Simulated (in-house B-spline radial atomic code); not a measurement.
# Tl⁷⁺: highest level by several methods

Aim: see how far minus the highest orbital energy of Tl⁷⁺ stands from its tabulated ionisation energy, method by method.

Method: scalar-relativistic (X2C), several functionals, spin-polarised; spherical all-electron atom at the radial basis limit. Code: in-house B-spline radial atomic code version 1.

**1. Starting point**

```
element       : thallium (Z = 81)
charge        : +7
electrons     : 74
configuration : [Xe] 4f14 5d6
nucleus       : Fermi, rms radius 5.476 fm
```

The outer shells:

[Xe] 4f14 5d6
```
[Xe] core
4f [↑↓][↑↓][↑↓][↑↓][↑↓][↑↓][↑↓]
5d [↑↓][↑ ][↑ ][↑ ][↑ ]
```

Where spins are not typed, each open shell is filled with up spins first.

**2. PBEsol, a GGA**

Input settings:

```ini
Z = 81
electrons = 74.0
configuration = [Xe] 4f14 5d6
hamiltonian = x2c
method = pbesol
spin_polarised = True
nucleus = fermi
rms_radius = 5.4759
mass_number = 205
atomic_mass = 204.974427318
speed_of_light = 137.035999084
```

Results of the run (chosen fields of its result record, rounded):

```text
{
  "status": "converged",
  "scf [iteration, energy, orbital gradient]": [
    [1, -20223.9772363, 0.763],
    [2, -20228.5510831, 0.325],
    [3, -20230.6613661, 0.0668],
    [4, -20230.728131, 0.0249],
    [5, -20230.7364415, 0.00804],
    [6, -20230.7374346, 0.000461],
    [7, -20230.7374354, 0.000378],
    [8, -20230.7374378, 1.06e-05],
    [9, -20230.7374378, 1.47e-06],
    [10, -20230.7374378, 2.98e-08]
  ],
  "energy [hartree]": {"total": -20230.7374378, "kinetic": 23449.4717665, "nuclear": -50868.6729233, "coulomb": 7565.5584665, "xc": -377.094747478},
  "orbitals [hartree, bohr; first row names the columns]": [
    ["name", "occ", "eps", "<r>", "<r^2>", "<1/r>", "r_max"],
    ["1s up", 1.0, -3136.592, 0.015465, 0.0003388, 111.04, 0.0090329],
    ["1s down", 1.0, -3136.592, 0.015465, 0.0003388, 111.04, 0.0090329],
    ["2s up", 1.0, -561.59073, 0.067894, 0.0055239, 26.152, 0.057979],
    ["2s down", 1.0, -561.57326, 0.067893, 0.0055238, 26.152, 0.057978],
    ["2p up", 3.0, -486.10686, 0.061689, 0.0046714, 20.956, 0.047635],
    ["2p down", 3.0, -486.09246, 0.061688, 0.0046713, 20.956, 0.047634],
    ["3s up", 1.0, -137.00005, 0.17707, 0.036011, 9.3655, 0.16417],
    ["3s down", 1.0, -136.99237, 0.17707, 0.036009, 9.3655, 0.16417],
    ["3p up", 3.0, -115.14334, 0.17838, 0.037014, 7.9995, 0.16346],
    ["3p down", 3.0, -115.13498, 0.17838, 0.037012, 7.9996, 0.16346],
    ["3d up", 5.0, -91.380019, 0.16239, 0.030875, 7.3835, 0.13329],
    ["3d down", 5.0, -91.366876, 0.16239, 0.030875, 7.3833, 0.1333],
    ["4s up", 1.0, -33.542226, 0.39171, 0.17337, 3.9127, 0.36955],
    ["4s down", 1.0, -33.5254, 0.39173, 0.17338, 3.912, 0.36959],
    ["4p up", 3.0, -26.326164, 0.41652, 0.19736, 3.3972, 0.38852],
    ["4p down", 3.0, -26.309949, 0.41649, 0.19729, 3.3969, 0.38857],
    ["4d up", 5.0, -17.573292, 0.43983, 0.22346, 3.0161, 0.39585],
    ["4d down", 5.0, -17.55427, 0.4396, 0.22315, 3.0168, 0.39591],
    ["5s up", 1.0, -8.5677787, 0.86735, 0.84115, 1.6112, 0.80663],
    ["5s down", 1.0, -8.4623543, 0.86348, 0.83398, 1.6218, 0.80367],
    ["5p up", 3.0, -6.5300278, 0.97593, 1.0686, 1.3721, 0.89528],
    ["5p down", 3.0, -6.4050621, 0.972, 1.0609, 1.3808, 0.89128],
    ["4f up", 7.0, -8.0191796, 0.46657, 0.26115, 2.6086, 0.35764],
    ["4f down", 7.0, -7.9943342, 0.46512, 0.25913, 2.6134, 0.35759],
    ["5d up", 5.0, -4.0929786, 1.1965, 1.6199, 1.0859, 1.0633],
    ["5d down", 1.0, -3.9541462, 1.1986, 1.6295, 1.087, 1.0587]
  ],
  "sum_r [bohr^k]": {"-1": 653.6201, "1": 32.54218, "2": 25.84097},
  "radius_at_0.001 [bohr]": 2.658,
  "radius_enclosing [bohr]": {"0.5": 0.3344, "0.9": 1.006, "0.99": 1.718},
  "slater [hartree]": {
    "F0(5p up,5p up)": 0.92028,
    "F2(5p up,5p up)": 0.49901,
    "F0(5p up,5p down)": 0.92214,
    "F2(5p up,5p down)": 0.49957,
    "F0(5p up,5d up)": 0.82066,
    "F2(5p up,5d up)": 0.42579,
    "G1(5p up,5d up)": 0.52256,
    "G3(5p up,5d up)": 0.32856,
    "F0(5p up,5d down)": 0.82017,
    "F2(5p up,5d down)": 0.42495,
    "F0(5p down,5p down)": 0.92402,
    "F2(5p down,5p down)": 0.50016,
    "F0(5p down,5d up)": 0.82183,
    "F2(5p down,5d up)": 0.42534,
    "F0(5p down,5d down)": 0.82135,
    "F2(5p down,5d down)": 0.42451,
    "G1(5p down,5d down)": 0.52087,
    "G3(5p down,5d down)": 0.32703,
    "F0(5d up,5d up)": 0.75158,
    "F2(5d up,5d up)": 0.40228,
    "F4(5d up,5d up)": 0.27274,
    "F0(5d up,5d down)": 0.75102,
    "F2(5d up,5d down)": 0.40117,
    "F4(5d up,5d down)": 0.27175,
    "F0(5d down,5d down)": 0.75046,
    "F2(5d down,5d down)": 0.40008,
    "F4(5d down,5d down)": 0.27078
  }
}
```

Run time: 0.24 s. Hardware: 1 thread, shared host.

radius_at_0.001 is where the density falls to 0.001 electrons per bohr³.

Radial density 4πr²n(r) and radial functions P(r) = rR(r):

```csv
r (bohr),4πr²n,5p down,5d down
0.00159,33.38,0.0081,0.0000
0.00241,52.15,0.0151,0.0001
0.00365,76.33,0.0280,0.0004
0.00553,101.4,0.0518,0.0012
0.00837,116.9,0.0932,0.0035
0.0127,113.0,0.1597,0.0102
0.0192,99.79,0.2480,0.0277
0.0290,113.0,0.3248,0.0696
0.0439,149.5,0.2984,0.1559
0.0665,136.8,0.0506,0.2864
0.101,122.2,-0.3481,0.3729
0.152,140.2,-0.3996,0.2104
0.231,83.38,0.2493,-0.2705
0.349,94.33,0.6552,-0.5402
0.528,55.64,-0.2013,-0.0156
0.799,24.98,-1.1591,0.8307
1.21,12.72,-0.9050,1.0036
1.83,1.956,-0.2519,0.5067
2.77,0.05653,-0.0206,0.0991
4.20,0.0001134,-0.0003,0.0048
```

Clear maxima of the radial density (full grid of the record): 0.010, 0.054, 0.15, 0.35 bohr.

**3. LDA (VWN5)**

Settings: those of step 2 with these lines changed.

```diff
@@ -4,3 +4,3 @@
 hamiltonian = x2c
-method = pbesol
+method = lda,vwn
 spin_polarised = True
```

Results of the run:

```text
{
  "status": "converged",
  "iterations": 10,
  "energy [hartree]": {"total": -20224.3782883, "kinetic": 23435.2061392, "nuclear": -50853.9065107, "coulomb": 7564.9889762, "xc": -370.666893029},
  "orbitals [hartree, bohr; first row names the columns]": [
    ["name", "occ", "eps", "<r>"],
    ["1s up", 1.0, -3134.9646, 0.015474],
    ["1s down", 1.0, -3134.9642, 0.015474],
    ["2s up", 1.0, -561.34409, 0.067923],
    ["2s down", 1.0, -561.32697, 0.067922],
    ["2p up", 3.0, -486.07796, 0.061696],
    ["2p down", 3.0, -486.06349, 0.061696],
    ["3s up", 1.0, -136.93826, 0.17717],
    ["3s down", 1.0, -136.9292, 0.17717],
    ["3p up", 3.0, -115.14274, 0.17843],
    ["3p down", 3.0, -115.1332, 0.17843],
    ["3d up", 5.0, -91.398634, 0.16241],
    ["3d down", 5.0, -91.385238, 0.16241],
    ["4s up", 1.0, -33.517739, 0.39189],
    ["4s down", 1.0, -33.500104, 0.39188],
    ["4p up", 3.0, -26.319709, 0.4167],
    ["4p down", 3.0, -26.301909, 0.41663],
    ["4d up", 5.0, -17.58057, 0.43997],
    ["4d down", 5.0, -17.559647, 0.4397],
    ["5s up", 1.0, -8.576688, 0.86643],
    ["5s down", 1.0, -8.4768617, 0.86342],
    ["5p up", 3.0, -6.5352664, 0.9752],
    ["5p down", 3.0, -6.4204455, 0.97241],
    ["4f up", 7.0, -8.036379, 0.4665],
    ["4f down", 7.0, -8.0098811, 0.46513],
    ["5d up", 5.0, -4.0970177, 1.1976],
    ["5d down", 1.0, -3.9734599, 1.2004]
  ],
  "sum_r [bohr^k]": {"-1": 653.3968, "1": 32.55039, "2": 25.86583}
}
```

Run time: 0.22 s. Hardware: 1 thread, shared host.

**4. M06-L, a meta-GGA**

Settings: those of step 3 with these lines changed.

```diff
@@ -4,3 +4,3 @@
 hamiltonian = x2c
-method = lda,vwn
+method = m06l
 spin_polarised = True
```

Results of the run:

```text
{
  "status": "converged",
  "warnings": ["restarted with heavier damping", "states collapsed into the nucleus by a negative tau potential were left out of the aufbau"],
  "iterations": 105,
  "energy [hartree]": {"total": -20236.070929, "kinetic": 23453.9430987, "nuclear": -50875.8916139, "coulomb": 7568.51183026, "xc": -382.63424402},
  "orbitals [hartree, bohr; first row names the columns]": [
    ["name", "occ", "eps", "<r>"],
    ["1s up", 1.0, -3141.3676, 0.015461],
    ["1s down", 1.0, -3141.3678, 0.015461],
    ["2s up", 1.0, -563.70448, 0.067838],
    ["2s down", 1.0, -563.67928, 0.067837],
    ["2p up", 3.0, -487.51184, 0.061694],
    ["2p down", 3.0, -487.49191, 0.061693],
    ["3s up", 1.0, -138.0652, 0.17671],
    ["3s down", 1.0, -138.05779, 0.17671],
    ["3p up", 3.0, -115.87635, 0.17819],
    ["3p down", 3.0, -115.86686, 0.17819],
    ["3d up", 5.0, -91.81542, 0.16244],
    ["3d down", 5.0, -91.796621, 0.16244],
    ["4s up", 1.0, -34.095221, 0.391],
    ["4s down", 1.0, -34.080477, 0.39124],
    ["4p up", 3.0, -26.732391, 0.41551],
    ["4p down", 3.0, -26.723204, 0.41573],
    ["4d up", 5.0, -17.784466, 0.43899],
    ["4d down", 5.0, -17.773654, 0.43901],
    ["5s up", 1.0, -8.668104, 0.87391],
    ["5s down", 1.0, -8.4810494, 0.86548],
    ["5p up", 3.0, -6.6234294, 0.9785],
    ["5p down", 3.0, -6.4028197, 0.97411],
    ["4f up", 7.0, -8.0604541, 0.46609],
    ["4f down", 7.0, -8.0406197, 0.46436],
    ["5d up", 5.0, -4.1245303, 1.1856],
    ["5d down", 1.0, -3.9176612, 1.2047]
  ],
  "sum_r [bohr^k]": {"-1": 653.7075, "1": 32.49274, "2": 25.69516}
}
```

Run time: 3.6 s. Hardware: 1 thread, shared host.

Meta-GGA runs start from a PBE run whose iterations are not counted.

**5. Hartree-Fock**

Settings: those of step 4 with these lines changed.

```diff
@@ -4,3 +4,3 @@
 hamiltonian = x2c
-method = m06l
+method = hf
 spin_polarised = True
```

Results of the run:

```text
{
  "status": "converged",
  "iterations": 10,
  "energy [hartree]": {"total": -20231.1018944, "kinetic": 23450.8786184, "nuclear": -50872.9777835, "coulomb": 7568.29377481, "exact_exchange": -377.296504076},
  "orbitals [hartree, bohr; first row names the columns]": [
    ["name", "occ", "eps", "<r>"],
    ["1s up", 1.0, -3164.4276, 0.015455],
    ["1s down", 1.0, -3164.4285, 0.015455],
    ["2s up", 1.0, -572.31039, 0.06782],
    ["2s down", 1.0, -572.27608, 0.067819],
    ["2p up", 3.0, -495.05971, 0.061698],
    ["2p down", 3.0, -495.02349, 0.061695],
    ["3s up", 1.0, -142.16283, 0.17666],
    ["3s down", 1.0, -142.15129, 0.17665],
    ["3p up", 3.0, -119.47471, 0.17813],
    ["3p down", 3.0, -119.46077, 0.1781],
    ["3d up", 5.0, -94.787728, 0.16243],
    ["3d down", 5.0, -94.755266, 0.16246],
    ["4s up", 1.0, -36.139811, 0.39134],
    ["4s down", 1.0, -36.097292, 0.39147],
    ["4p up", 3.0, -28.540899, 0.41536],
    ["4p down", 3.0, -28.497459, 0.41547],
    ["4d up", 5.0, -19.2293, 0.43835],
    ["4d down", 5.0, -19.163924, 0.43888],
    ["5s up", 1.0, -9.4477337, 0.8791],
    ["5s down", 1.0, -9.160244, 0.87071],
    ["5p up", 3.0, -7.2354198, 0.98181],
    ["5p down", 3.0, -6.8400815, 0.97527],
    ["4f up", 7.0, -8.9483087, 0.46474],
    ["4f down", 7.0, -8.9081652, 0.46206],
    ["5d up", 5.0, -4.4383973, 1.1922],
    ["5d down", 1.0, -4.2368421, 1.2038]
  ],
  "sum_r [bohr^k]": {"-1": 653.6598, "1": 32.51786, "2": 25.79282}
}
```

It took 0.31 s on 1 thread, shared host.

**6. PW91, a GGA**

Settings: those of step 5 with these lines changed.

```diff
@@ -4,3 +4,3 @@
 hamiltonian = x2c
-method = hf
+method = pw91,pw91
 spin_polarised = True
```

Results of the run:

```text
{
  "status": "converged",
  "iterations": 10,
  "energy [hartree]": {"total": -20238.5585481, "kinetic": 23462.0332328, "nuclear": -50882.2168181, "coulomb": 7566.62172994, "xc": -384.996692735},
  "orbitals [hartree, bohr; first row names the columns]": [
    ["name", "occ", "eps", "<r>"],
    ["1s up", 1.0, -3138.1146, 0.01546],
    ["1s down", 1.0, -3138.1147, 0.01546],
    ["2s up", 1.0, -561.84592, 0.067872],
    ["2s down", 1.0, -561.82839, 0.067872],
    ["2p up", 3.0, -486.25499, 0.061677],
    ["2p down", 3.0, -486.24066, 0.061676],
    ["3s up", 1.0, -137.06853, 0.17701],
    ["3s down", 1.0, -137.06156, 0.177],
    ["3p up", 3.0, -115.18206, 0.17833],
    ["3p down", 3.0, -115.17434, 0.17833],
    ["3d up", 5.0, -91.401473, 0.16236],
    ["3d down", 5.0, -91.388607, 0.16236],
    ["4s up", 1.0, -33.571137, 0.39157],
    ["4s down", 1.0, -33.5543, 0.3916],
    ["4p up", 3.0, -26.345988, 0.41638],
    ["4p down", 3.0, -26.330033, 0.41636],
    ["4d up", 5.0, -17.583744, 0.4397],
    ["4d down", 5.0, -17.565132, 0.43949],
    ["5s up", 1.0, -8.5717032, 0.86736],
    ["5s down", 1.0, -8.4649761, 0.8634],
    ["5p up", 3.0, -6.5337776, 0.97584],
    ["5p down", 3.0, -6.4070374, 0.97211],
    ["4f up", 7.0, -8.0220299, 0.4665],
    ["4f down", 7.0, -7.9976488, 0.46505],
    ["5d up", 5.0, -4.0958809, 1.197],
    ["5d down", 1.0, -3.9570256, 1.2009]
  ],
  "sum_r [bohr^k]": {"-1": 653.8122, "1": 32.54287, "2": 25.85329}
}
```

Run time: 0.23 s. Hardware: 1 thread, shared host.

**7. revTPSS, a meta-GGA**

Settings: those of step 6 with these lines changed.

```diff
@@ -4,3 +4,3 @@
 hamiltonian = x2c
-method = pw91,pw91
+method = revtpss,revtpss
 spin_polarised = True
```

Results of the run:

```text
{
  "status": "converged",
  "iterations": 8,
  "energy [hartree]": {"total": -20234.098414, "kinetic": 23454.789262, "nuclear": -50873.934514, "coulomb": 7565.53841764, "xc": -380.491579564},
  "orbitals [hartree, bohr; first row names the columns]": [
    ["name", "occ", "eps", "<r>"],
    ["1s up", 1.0, -3139.7563, 0.015455],
    ["1s down", 1.0, -3139.7567, 0.015455],
    ["2s up", 1.0, -562.04184, 0.06786],
    ["2s down", 1.0, -562.02599, 0.06786],
    ["2p up", 3.0, -486.20974, 0.061688],
    ["2p down", 3.0, -486.19641, 0.061687],
    ["3s up", 1.0, -137.15987, 0.17696],
    ["3s down", 1.0, -137.15443, 0.17695],
    ["3p up", 3.0, -115.19657, 0.17834],
    ["3p down", 3.0, -115.18958, 0.17833],
    ["3d up", 5.0, -91.388415, 0.16239],
    ["3d down", 5.0, -91.374937, 0.1624],
    ["4s up", 1.0, -33.623235, 0.39158],
    ["4s down", 1.0, -33.607823, 0.39166],
    ["4p up", 3.0, -26.373693, 0.41639],
    ["4p down", 3.0, -26.359983, 0.41643],
    ["4d up", 5.0, -17.588946, 0.43975],
    ["4d down", 5.0, -17.571924, 0.43958],
    ["5s up", 1.0, -8.584959, 0.86955],
    ["5s down", 1.0, -8.4770545, 0.86488],
    ["5p up", 3.0, -6.5483793, 0.97716],
    ["5p down", 3.0, -6.4148087, 0.97252],
    ["4f up", 7.0, -8.0098503, 0.46669],
    ["4f down", 7.0, -7.9844335, 0.46514],
    ["5d up", 5.0, -4.0969119, 1.1936],
    ["5d down", 1.0, -3.9469641, 1.1974]
  ],
  "sum_r [bohr^k]": {"-1": 653.6989, "1": 32.53476, "2": 25.81382}
}
```

Run time: 0.23 s. Hardware: 1 thread, shared host.

**8. The ladder**

| method | rung | total energy (hartree) | −ε highest (eV) | −ε less tabulated (eV) |
| --- | --- | --- | --- | --- |
| LDA (VWN5) | LDA | -20224.3783 | 108.12 (5d down) | -7.88 |
| PBEsol | GGA | -20230.7374 | 107.60 (5d down) | -8.40 |
| PW91 | GGA | -20238.5585 | 107.68 (5d down) | -8.32 |
| M06-L | meta-GGA | -20236.0709 | 106.60 (5d down) | -9.40 |
| revTPSS | meta-GGA | -20234.0984 | 107.40 (5d down) | -8.60 |
| Hartree-Fock | Hartree-Fock | -20231.1019 | 115.29 (5d down) | -0.71 |

What this shows: Tables give 116 ± 2.1 eV (tabulated theoretical; NIST Atomic Spectra Database) for the ionisation energy. Hartree-Fock misses by -0.71 eV, the least, and M06-L by -9.40 eV (8.1 %), the most. Mean absolute error by rung: LDA 7.88 eV, GGA 8.36 eV, meta-GGA 9.00 eV, Hartree-Fock 0.71 eV. Relativistic terms that these runs lack can be as large as the gaps between close methods, so the nearest may be so by luck. Spin-orbit coupling is left out. Open shells are averaged (over orientations, and over spins where the run is restricted), while tables refer to the lowest levels. Every semilocal functional puts the level too high: its potential dies off too fast far from the nucleus, because each electron partly repels itself. A difference of total energies usually does far better than −ε.

Members of this set that are not shown: 4 used exact exchange with fractional occupations of an open shell, which is unsound here.

What each method cost (CPU seconds, one thread, shared host; runs marked * also made radial tables):

| method | CPU time | miss (eV) |
| --- | --- | --- |
| LDA (VWN5)* | 0.22 s | -7.88 |
| PW91 | 0.23 s | -8.32 |
| revTPSS | 0.23 s | -8.60 |
| PBEsol* | 0.24 s | -8.40 |
| Hartree-Fock | 0.31 s | -0.71 |
| M06-L | 3.6 s | -9.40 |
